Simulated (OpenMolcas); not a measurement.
**Sm³⁺ among point charges: CASSCF levels and susceptibility**

Aim: the splitting of the states of Sm³⁺ in the field of 2 point charges, its lowest levels with spin-orbit coupling and its magnetic susceptibility.

The numbers are computed with OpenMolcas 26.06 (state-averaged CASSCF, spin-orbit coupling by RASSI with atomic mean-field integrals), except any that are marked as measured or tabulated.

## Step 1: The atom as given

* Species: Sm³⁺ (samarium, Z = 62, 59 electrons)
* Basis: ANO-RCC-VTZP [8s7p5d3f2g1h], 104 functions
* Scalar Hamiltonian: DKH2, point nucleus
* Inactive shells: 1s 2s 2p 3s 3p 3d 4s 4p 4d 5s 5p
* Active space: 5 electrons in 7 orbitals (4f)
* Some configurations of this space: 4f⁵
* Orbitals: optimised for the highest spin of each parity, averaged over all roots

Outer shells as boxes (Hund's rule):

4f5
```
4f [↑ ][↑ ][↑ ][↑ ][↑ ][  ][  ]
```

The ion sits among 2 point charges of -1 e arranged as a linear pair (D∞h), 3.05 Å from the ion.

The work runs as a chain of OpenMolcas steps in one folder; each step below is one input file. Labels, J, g values, rates, χT and fits are worked out afterwards by a script from the matrices that RASSI stores. The input lists half of the charges; inversion (Group=XYZ) makes the rest.

## Step 2: One- and two-electron integrals

File a.inp:

```
&GATEWAY
Coord
1

Sm 0.0 0.0 0.0
Basis=ANO-RCC-VTZP
Group=XYZ
NoMove
AngMom=0.0 0.0 0.0
AMFI
XField
1 Angstrom 0
0.000000 0.000000 3.050000 -1.000000
&SEWARD
```

Started as:

```bash
$ OMP_NUM_THREADS=1 MOLCAS_MEM=2252 MOLCAS_PROJECT=a pymolcas a.inp > a.log
```

Output:

```text
Basis set label: SM.ANO-RCC...8S7P5D3F2G1H.

      Electronic valence basis set:
      ------------------
      Associated Effective Charge  62.000000 au
      Associated Actual Charge     62.000000 au
      Nuclear Model: Point charge

      Shell  nPrim  nBasis  Cartesian Spherical Contaminant
         s      25       8        X
         p      22       7        X
         d      15       5                 X
         f      11       3                 X
         g       4       2                 X
         h       2       1                 X
                  Relativistic Douglas-Kroll-Hess integrals:
                    - DKH order of Hamiltonian: 2
                    - DKH order of Properties : 0
                  Atomic mean-field integrals
```

## Step 3: CASSCF: sextets of odd parity, 21 roots

File a.inp:

```
&RASSCF
FileOrb=start.orb
Symmetry=2
Spin=6
nActEl=5 0 0
Inactive=15 12
Ras2=0 7
CIRoot=21 21 1
SDav=21
CIMx=300
Iter=120 100
PrWF=0.3
OrbListing=Nothing
MaxOrb=0
>>> COPY $Project.JobIph JOB001
```

start.orb holds the contracted functions of the basis, ordered by shell, or the orbitals of the step before.

Output, cut to the lines that bear on the results:

```text
[...]
      Number of active orbitals                  7
[...]
      Spin quantum number                      2.5
[...]
      Active orbitals                            0   7
[...]
      Number of CSFs                            21
      Number of root(s) required                21
[...]
      Convergence after 10 iterations
[...]
      Natural orbitals and occupation numbers for root  1
      sym 2:   0.654623   0.983831   0.361546   1.000000   0.361546   0.654623   0.983831
      Natural orbitals and occupation numbers for root  2
      sym 2:   0.388026   1.000000   0.632481   0.979493   0.388026   0.632481   0.979493
      Natural orbitals and occupation numbers for root  3
      sym 2:   0.979493   1.000000   0.388026   0.388026   0.632481   0.632481   0.979493
::    RASSCF root number  1 Total energy: -10418.14845125
::    RASSCF root number  2 Total energy: -10418.14832623
::    RASSCF root number  3 Total energy: -10418.14832623
[...]
::    RASSCF root number 18 Total energy: -10418.11553717
::    RASSCF root number 19 Total energy: -10418.00512416
::    RASSCF root number 20 Total energy: -10418.00512416
::    RASSCF root number 21 Total energy: -10418.00137694
```

## Step 4: CASSCF: quartets of odd parity, 162 roots

File a.inp:

```
&RASSCF
FileOrb=start.orb
Symmetry=2
Spin=4
nActEl=5 0 0
Inactive=15 12
Ras2=0 7
CIRoot=162 162 1
SDav=224
CIMx=300
Iter=120 100
PrWF=0.3
OrbListing=Nothing
MaxOrb=0
CIOnly
>>> COPY $Project.JobIph JOB002
```

Started as:

```bash
$ OMP_NUM_THREADS=1 MOLCAS_MEM=2252 MOLCAS_PROJECT=a pymolcas a.inp > a.log
```

Output, cut to the lines that bear on the results:

```text
[...]
      Number of active orbitals                  7
[...]
      Spin quantum number                      1.5
[...]
      Active orbitals                            0   7
[...]
      Number of CSFs                           224
      Number of root(s) required               162
[...]
      Natural orbitals and occupation numbers for root  1
      sym 2:   0.889354   0.577204   0.651813   0.763255   0.651813   0.577204   0.889354
      Natural orbitals and occupation numbers for root  2
      sym 2:   0.586682   0.917201   0.743911   0.624304   0.598519   0.607028   0.922354
      Natural orbitals and occupation numbers for root  3
      sym 2:   0.922354   0.586682   0.624304   0.743911   0.598519   0.607028   0.917201
::    RASSCF root number  1 Total energy: -10418.04565228
::    RASSCF root number  2 Total energy: -10418.04561450
::    RASSCF root number  3 Total energy: -10418.04561450
[...]
::    RASSCF root number 27 Total energy: -10418.04360684
::    RASSCF root number 28 Total energy: -10418.04360684
::    RASSCF root number 29 Total energy: -10418.04326979
::    RASSCF root number 30 Total energy: -10418.04326979
```

CIOnly: the orbitals of an earlier block are kept, and only the CI is solved.

## Step 5: CASSCF: doublets of odd parity, 162 roots

File a.inp:

```
&RASSCF
FileOrb=start.orb
Symmetry=2
Spin=2
nActEl=5 0 0
Inactive=15 12
Ras2=0 7
CIRoot=162 162 1
SDav=490
CIMx=300
Iter=120 100
PrWF=0.3
OrbListing=Nothing
MaxOrb=0
CIOnly
>>> COPY $Project.JobIph JOB003
```

Started as:

```bash
$ OMP_NUM_THREADS=1 MOLCAS_MEM=2252 MOLCAS_PROJECT=a pymolcas a.inp > a.log
```

Output, cut to the lines that bear on the results:

```text
[...]
      Number of active orbitals                  7
[...]
      Spin quantum number                      0.5
[...]
      Active orbitals                            0   7
[...]
      Number of CSFs                           490
      Number of root(s) required               162
[...]
      Natural orbitals and occupation numbers for root  1
      sym 2:   0.663875   0.835448   0.772534   0.456286   0.772534   0.835448   0.663875
      Natural orbitals and occupation numbers for root  2
      sym 2:   0.663875   0.835448   0.772534   0.456286   0.772534   0.835448   0.663875
      Natural orbitals and occupation numbers for root  3
      sym 2:   0.551413   0.920028   0.551413   0.743167   0.656976   0.920028   0.656976
::    RASSCF root number  1 Total energy: -10417.99383753
::    RASSCF root number  2 Total energy: -10417.99383753
::    RASSCF root number  3 Total energy: -10417.99382831
[...]
::    RASSCF root number 27 Total energy: -10417.98674169
::    RASSCF root number 28 Total energy: -10417.98674169
::    RASSCF root number 29 Total energy: -10417.98646349
::    RASSCF root number 30 Total energy: -10417.98646349
```

CIOnly: the orbitals of an earlier block are kept, and only the CI is solved.

## Step 6: State interaction with spin-orbit coupling

File a.inp:

```
&RASSI
NrOfJobIphs=3 21 108 40
1 2 3 4 5 6 7 8 9 10 11 12 13 14 15 16 17 18 19 20 21
1 2 3 4 5 6 7 8 9 10 11 12 13 14 15 16 17 18 19 20 21 22 23 24 25 26 27
28 29 30 31 32 33 34 35 36 37 38 39 40 41 42 43 44 45 46 47 48 49 50 51
52 53 54 55 56 57 58 59 60 61 62 63 64 65 66 67 68 69 70 71 72 73 74 75
76 77 78 79 80 81 82 83 84 85 86 87 88 89 90 91 92 93 94 95 96 97 98 99
100 101 102 103 104 105 106 107 108
1 2 3 4 5 6 7 8 9 10 11 12 13 14 15 16 17 18 19 20 21 22 23 24 25 26 27
28 29 30 31 32 33 34 35 36 37 38 39 40
IphNames
JOB001
JOB002
JOB003
EJob
SpinOrbit
DIPRint=1.0
SOCoupling=1000.0
Subsets=2
Property=9
'ANGMOM' 1 'ANGMOM' 2 'ANGMOM' 3 'MLTPL  1' 1 'MLTPL  1' 2 'MLTPL  1' 3
'AMFI' 1 'AMFI' 2 'AMFI' 3
SOProperty=3
'ANGMOM' 1 'ANGMOM' 2 'ANGMOM' 3
```

Output, cut to the lines that bear on the results:

```text
SPIN-FREE ENERGIES:
  (Shifted by EMIN (a.u.) =     -10418.1484512453)
 SF State       Relative EMIN(au)   Rel lowest level(eV)    D:o, cm**(-1)      L_eff
     1             0.0000000000        0.0000000000              0.0000         5.0
     2             0.0001250155        0.0034018453             27.4377         5.0
     3             0.0001250155        0.0034018453             27.4377         5.0
     4             0.0005227812        0.0142256019            114.7372         5.0
     5             0.0005227812        0.0142256019            114.7372         5.0
     6             0.0012441796        0.0338558526            273.0659         5.0
     7             0.0012441796        0.0338558526            273.0659         5.0
     8             0.0023349018        0.0635359142            512.4517         5.0
     9             0.0023349018        0.0635359142            512.4517         5.0
    10             0.0038085986        0.1036372465            835.8908         5.0
[...]
Eigenvalues of complex Hamiltonian:
   -----------------------------------
  (Shifted by EMIN (a.u.) =     -10418.1484512453)
 SO State       Relative EMIN(au)   Rel lowest level(eV)    D:o, cm**(-1)     J-value
     1            -0.0203739420        0.0000000000              0.0000         2.5
     2            -0.0203739420        0.0000000000              0.0000         2.5
     3            -0.0196683832        0.0191992328            154.8523         2.1
     4            -0.0196683832        0.0191992328            154.8523         2.1
     5            -0.0180867744        0.0622369997            501.9753         1.3
     6            -0.0180867744        0.0622369997            501.9753         1.3
     7            -0.0151700031        0.1416063905           1142.1326         3.5
     8            -0.0151700031        0.1416063905           1142.1326         3.5
     9            -0.0147625188        0.1526946038           1231.5650         3.2
    10            -0.0147625188        0.1526946038           1231.5650         3.2
    11            -0.0140068824        0.1732565173           1397.4081         2.6
[...]
```

These steps took 2.1 min in all on 1 thread of Intel Xeon Platinum 8259CL at 2.50GHz (Skylake/Cascade Lake), shared host.

States without spin-orbit coupling:

```csv
state,degeneracy,E (cm-1),free-ion L (%)
6Sigma,1,0,H (100)
6Pi,2,27,H (100)
6Delta,2,115,H (100)
6Phi,2,273,H (100)
6Gamma,2,512,H (100)
6H,2,836,H (100)
6Phi,2,6866,F (100)
6Delta,2,7059,F (100)
6Pi,2,7178,F (100)
6Sigma,1,7224,F (100)
4Sigma,1,22562,I (100)
4Pi,2,22570,I (100)
4Delta,2,22596,I (100)
4Phi,2,22645,I (100)
4Gamma,2,22722,I (100)
4M,2,22780,M (100)
4H,2,22838,I (100)
4L,2,22843,M (100)
4Delta,2,22921,F (95)
4K,2,22922,M (100)
4Phi,2,22955,F (95)
4Pi,2,22957,F (98)
4Sigma,1,22977,F (100)
4I,2,23002,M (67)
```

With spin-orbit coupling:

```tsv
E (cm-1)	Degeneracy	2S+1	J	abs mJ (%)	g
0.0	2	6	2.50	1/2 (100)	0.56 0.73 0.73
154.9	2	6	2.53	3/2 (100)	0.00 0.00 1.67
502.0	2	6	2.58	5/2 (100)	0.00 0.00 2.64
1142	2	6	3.50	1/2 (100)	0.79 3.03 3.03
1232	2	6	3.49	3/2 (100)	0.00 0.00 2.36
1397	2	6	3.48	5/2 (100)	0.00 0.00 3.90
1547	2	6	3.55	7/2 (100)	0.00 0.00 6.61
2444	2	6	4.50	1/2 (100)	1.00 5.13 5.13
2499	2	6	4.49	3/2 (100)	0.00 0.00 3.02
2601	2	6	4.49	5/2 (100)	0.00 0.00 5.11
2731	2	6	4.49	7/2 (100)	0.00 0.00 7.45
2864	2	6	4.53	9/2 (100)	0.00 0.00 10.21
3869	2	6	5.50	1/2 (100)	1.14 7.06 7.06
3909	2	6	5.49	3/2 (100)	0.00 0.00 3.44
3987	2	6	5.49	5/2 (100)	0.00 0.00 5.78
4095	2	6	5.49	7/2 (100)	0.00 0.00 8.21
4225	2	6	5.50	9/2 (100)	0.00 0.00 10.79
4369	2	6	5.52	11/2 (100)	0.00 0.00 13.60
5377	2	6	6.50	1/2 (100)	1.23 8.87 8.87
5410	2	6	6.49	3/2 (100)	0.00 0.00 3.68
5474	2	6	6.49	5/2 (100)	0.00 0.00 6.17
5569	2	6	6.49	7/2 (100)	0.00 0.00 8.69
5691	2	6	6.49	9/2 (100)	0.00 0.00 11.29
5837	2	6	6.50	11/2 (100)	0.00 0.00 13.99
```

The table of states holds 24 of 92 computed; the rest, higher up, is left out. Principal g values are given for doublets only; a zero marks a field direction without first-order Zeeman splitting.

Powder χT (cm³ K/mol): 0.04 at 2 K, 0.05 at 5 K, 0.05 at 10 K, 0.06 at 20 K, 0.09 at 50 K, 0.13 at 100 K, 0.17 at 150 K, 0.21 at 200 K, 0.26 at 250 K, 0.30 at 300 K.

Stevens parameters of the J = 5/2 multiplet, 502 cm⁻¹ wide (cm⁻¹): B20 = 2.804e+01, B40 = 4.455e-02.

Orbitals of the lowest block (energies include the constant potential of the surroundings):

```csv
shell,space,energy (hartree),mean occupation,⟨r²⟩ (bohr²)
1s,inactive,-1728.3895,2.000,0.000671
2s,inactive,-287.5237,2.000,0.0110
2p,inactive,-256.8632,6.000,0.00886
3s,inactive,-65.4704,2.000,0.0737
3p,inactive,-55.6211,6.000,0.0737
3d,inactive,-42.0378,10.000,0.0625
4s,inactive,-14.4789,2.000,0.378
4p,inactive,-11.1243,6.000,0.425
4d,inactive,-6.2414,10.000,0.520
4f,RAS2,,5.000,0.948
5s,inactive,-2.6511,2.000,2.21
5p,inactive,-1.7128,6.000,2.88
```

## Step 7: What came out

```
                                            quantity                               value
                                              method                              CASSCF
                              spin-free ground state  6Sigma, 1-fold in its orbital part
first state of the same spin within the active space                    6Pi at 27.4 cm⁻¹
                                        lowest level        2-fold, g = 0.56, 0.73, 0.73
                                          next level                          154.9 cm⁻¹
                                         χT at 300 K                      0.30 cm³ K/mol
                           effective moment at 300 K                             1.55 μB
```

In words: The spin-free ground state (6Sigma) comes to 100 % from free-ion H terms and keeps the highest spin of the shell. The quartets, doublets rest on orbitals optimised for another spin in at least one step, which raises them against the optimised states. Not all states of the active space went into the spin-orbit step. High states of lower spin are left out of the spin-orbit mixing, and CASSCF puts spin-flip levels too high. Point charges carry no covalency, so the field is a model and not that of real ligands.
